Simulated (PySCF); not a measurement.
**wB97X-V/STO-3G run of SnF2 (SMILES [F][Sn][F])**

What is the energy change on altering one bond length of SnF2 at wB97X-V/STO-3G? The job is set up through a Python script.

Program for the calculation: PySCF 2.14.0.

7 further runs of the same task are left out: 7 set aside as unsound or not needed.

## 1. The molecule

SnF2: 3 atoms, total charge 0, spin state singlet. As SMILES, `[F][Sn][F]`. Geometry: a GFN2-xTB relaxation, a rough one for these elements and not checked as a minimum.

Bond lengths: Sn1–F2 2.077 Å, Sn1–F3 2.076 Å. Angles: F2–Sn1–F3 102.6°.

## 2. A single-point energy at wB97X-V/STO-3G

Input file calc.py:

```python
from pyscf import gto, dft

molecule = gto.M(
    atom='''
Sn     0.005290    -0.007560    -0.865150
F      1.618310    -0.021230     0.443060
F     -1.623610     0.028790     0.422090
''',
    verbose=3,
    max_memory=1860,
    spin=0,
    basis='sto-3g',
    charge=0,
)

myscf = dft.RKS(molecule, xc='wb97x-v')
myscf.nlcgrids.level = 1
myscf.grids.level = 5
myscf.conv_tol = 1e-10
myscf.kernel()
if not myscf.converged:
    myscf = myscf.newton().run(myscf.mo_coeff, myscf.mo_occ)

e_final = myscf.e_tot
print('E = %.10f Eh' % e_final)
```

On the command line:

```bash
$ OMP_NUM_THREADS=1 python calc.py
```

What it wrote:

```text
converged SCF energy = -6161.72504248197
E = -6161.7250424820 Eh
```

Wall time 19 s (1 thread of Arm Neoverse V1, shared host); peak memory 0.27 GiB.

## 3. The distorted shape at the same level

Input file calc.py:

```python
from pyscf import gto, dft

molecule = gto.Mole()
molecule.atom = '''
Sn    -0.599699    -0.009120    -2.129379
F      3.058163    -0.040119     0.837262
F     -3.677874     0.059572     0.303152
'''
molecule.charge = 0
molecule.verbose = 4
molecule.spin = 0
molecule.unit = 'bohr'
molecule.basis = 'sto-3g'
molecule.max_memory = 1860
molecule.build()

mf = dft.RKS(molecule)
mf.xc = 'wb97x-v'
mf.conv_tol = 1e-10
mf.nlcgrids.level = 1
mf.grids.level = 5
mf.kernel()
if not mf.converged:
    mf = mf.newton().run(mf.mo_coeff, mf.mo_occ)

e_final = mf.e_tot
print('Final energy', e_final)
```

On the command line:

```bash
$ OMP_NUM_THREADS=1 python calc.py
```

What it wrote:

```text
PySCF version 2.14.0

[INPUT] num. atoms = 3
[INPUT] num. electrons = 68
[INPUT] charge = 0
[INPUT] spin (= nelec alpha-beta = 2S) = 0
[INPUT] symmetry False subgroup None
[INPUT] Mole.unit = bohr
[INPUT] Symbol           X                Y                Z      unit          X                Y                Z       unit  Magmom
[INPUT]  1 Sn    -0.317347044212  -0.004826096164  -1.126818840212 AA   -0.599699000000  -0.009120000000  -2.129379000000 Bohr   0.0
[INPUT]  2 F      1.618310166879  -0.021230060525   0.443059969969 AA    3.058163000000  -0.040119000000   0.837262000000 Bohr   0.0
[INPUT]  3 F     -1.946247105435   0.031524144809   0.160421129845 AA   -3.677874000000   0.059572000000   0.303152000000 Bohr   0.0

nuclear repulsion = 222.213606182773
number of shells = 17
number of NR pGTOs = 111
number of NR cGTOs = 37
basis = sto-3g
ecp = {}

******** <class 'pyscf.dft.rks.RKS'> ********
method = RKS
initial guess = minao
damping factor = 0
level_shift factor = 0
DIIS = <class 'pyscf.scf.diis.CDIIS'>
diis_start_cycle = 1
diis_space = 8
diis_damp = 0
SCF conv_tol = 1e-10
SCF conv_tol_grad = None
SCF max_cycles = 50
direct_scf = True
direct_scf_tol = 1e-13
XC library pyscf.dft.libxc version 7.0.0
    S. Lehtola, C. Steigemann, M. J.T. Oliveira, and M. A.L. Marques.,  SoftwareX 7, 1–5 (2018)
XC functionals = wb97x-v
    N. Mardirossian and M. Head-Gordon.,  Phys. Chem. Chem. Phys. 16, 9904-9924 (2014)
radial grids:
    Treutler-Ahlrichs [JCP 102, 346 (1995); DOI:10.1063/1.469408] (M4) radial grids

becke partition: Becke, JCP 88, 2547 (1988); DOI:10.1063/1.454033
pruning grids: <function nwchem_prune>
grids dens level: 5
symmetrized grids: False
atomic radii adjust function: <function treutler_atomic_radii_adjust>
** Following is NLC and NLC Grids **
NLC functional = wb97x-v
radial grids:
    Treutler-Ahlrichs [JCP 102, 346 (1995); DOI:10.1063/1.469408] (M4) radial grids

becke partition: Becke, JCP 88, 2547 (1988); DOI:10.1063/1.454033
pruning grids: <function nwchem_prune>
grids dens level: 1
symmetrized grids: False
atomic radii adjust function: <function treutler_atomic_radii_adjust>
small_rho_cutoff = 0
Set gradient conv threshold to 1e-05
Initial guess from minao.
tot grids = 134760
tot grids = 18632
init E= -6144.59420296209
  HOMO = -0.629928526821456  LUMO = -0.406719353328226  gap/eV = 6.07383
cycle= 1 E= -6161.46982300387  delta_E= -16.9  |g|=  0.5  |ddm|= 1.91
  HOMO = 0.107298329030953  LUMO = 0.132858782980253  gap/eV = 0.69554
cycle= 2 E= -6159.66453696888  delta_E= 1.81  |g|= 2.23  |ddm|= 3.42
  HOMO = -0.0941884945163776  LUMO = 0.0812490074345208  gap/eV = 4.77390
cycle= 3 E= -6161.55065351957  delta_E= -1.89  |g|= 0.522  |ddm|= 2.74
  HOMO = -0.114080962519356  LUMO = 0.087277495636431  gap/eV = 5.47924
cycle= 4 E= -6161.64363353152  delta_E= -0.093  |g|= 0.0778  |ddm|= 0.731
  HOMO = -0.180284872054361  LUMO = 0.108021023520798  gap/eV = 7.84520
cycle= 5 E= -6161.64756624607  delta_E= -0.00393  |g|= 0.0149  |ddm|= 0.174
  HOMO = -0.178130567883077  LUMO = 0.104917053771176  gap/eV = 7.70212
cycle= 6 E= -6161.64798855451  delta_E= -0.000422  |g|= 0.00643  |ddm|= 0.0708
  HOMO = -0.177609516678039  LUMO = 0.104801855146289  gap/eV = 7.68480
cycle= 7 E= -6161.64815886731  delta_E= -0.00017  |g|= 0.00145  |ddm|= 0.0771
  HOMO = -0.17732110467573  LUMO = 0.104931377538757  gap/eV = 7.68048
cycle= 8 E= -6161.6481631084  delta_E= -4.24e-06  |g|= 0.000685  |ddm|= 0.00741
  HOMO = -0.177153074711776  LUMO = 0.104819403194105  gap/eV = 7.67286
cycle= 9 E= -6161.64816497229  delta_E= -1.86e-06  |g|= 0.000164  |ddm|= 0.00926
  HOMO = -0.177156946493809  LUMO = 0.104812827722257  gap/eV = 7.67279
cycle= 10 E= -6161.64816499812  delta_E= -2.58e-08  |g|= 2.8e-05  |ddm|= 0.000624
  HOMO = -0.177156624820958  LUMO = 0.104815666601049  gap/eV = 7.67286
cycle= 11 E= -6161.64816499925  delta_E= -1.13e-09  |g|= 8.33e-06  |ddm|= 0.00019
  HOMO = -0.17715845894699  LUMO = 0.104815521947336  gap/eV = 7.67290
cycle= 12 E= -6161.64816499929  delta_E= -4.37e-11  |g|= 1.09e-06  |ddm|= 4.34e-05
  HOMO = -0.177158379103626  LUMO = 0.104815352261364  gap/eV = 7.67290
Extra cycle  E= -6161.64816499929  delta_E= -9.09e-13  |g|= 6.85e-07  |ddm|= 4.53e-06
converged SCF energy = -6161.64816499929
Final energy -6161.64816499929
```

Run time: 22 s. Hardware: 1 thread of Arm Neoverse V1, shared host; peak memory 0.27 GiB.

## 4. Results

Level: wB97X-V/STO-3G.

| quantity | value |
| --- | --- |
| first shape: total energy | -6161.72504 Eh |
| first shape: dipole moment | 0.33 D |
| first shape: HOMO energy | -5.10 eV |
| first shape: LUMO energy | 3.35 eV |
| first shape: HOMO–LUMO gap | 8.45 eV |
| distorted shape: total energy | -6161.64816 Eh |
| distorted shape: dipole moment | 1.36 D |
| distorted shape: HOMO energy | -4.82 eV |
| distorted shape: LUMO energy | 2.85 eV |
| distorted shape: HOMO–LUMO gap | 7.67 eV |
| energy change with the Sn1–F2 bond stretched from 2.077 to 2.492 Å | 2.092 eV |

**Reading.** With the Sn1–F2 bond stretched from 2.077 to 2.492 Å the energy rises by 2.09 eV (202 kJ/mol). The first shape isn't relaxed at this level, so the change isn't measured from a minimum. The minimal basis adds a large error of its own. Mulliken charges (first shape) run from -0.23 on F2 to +0.46 on Sn1; they depend strongly on the basis. Relativity is left out (first shape) although the molecule holds a heavy atom. Relativity is left out (distorted shape) although the molecule holds a heavy atom.
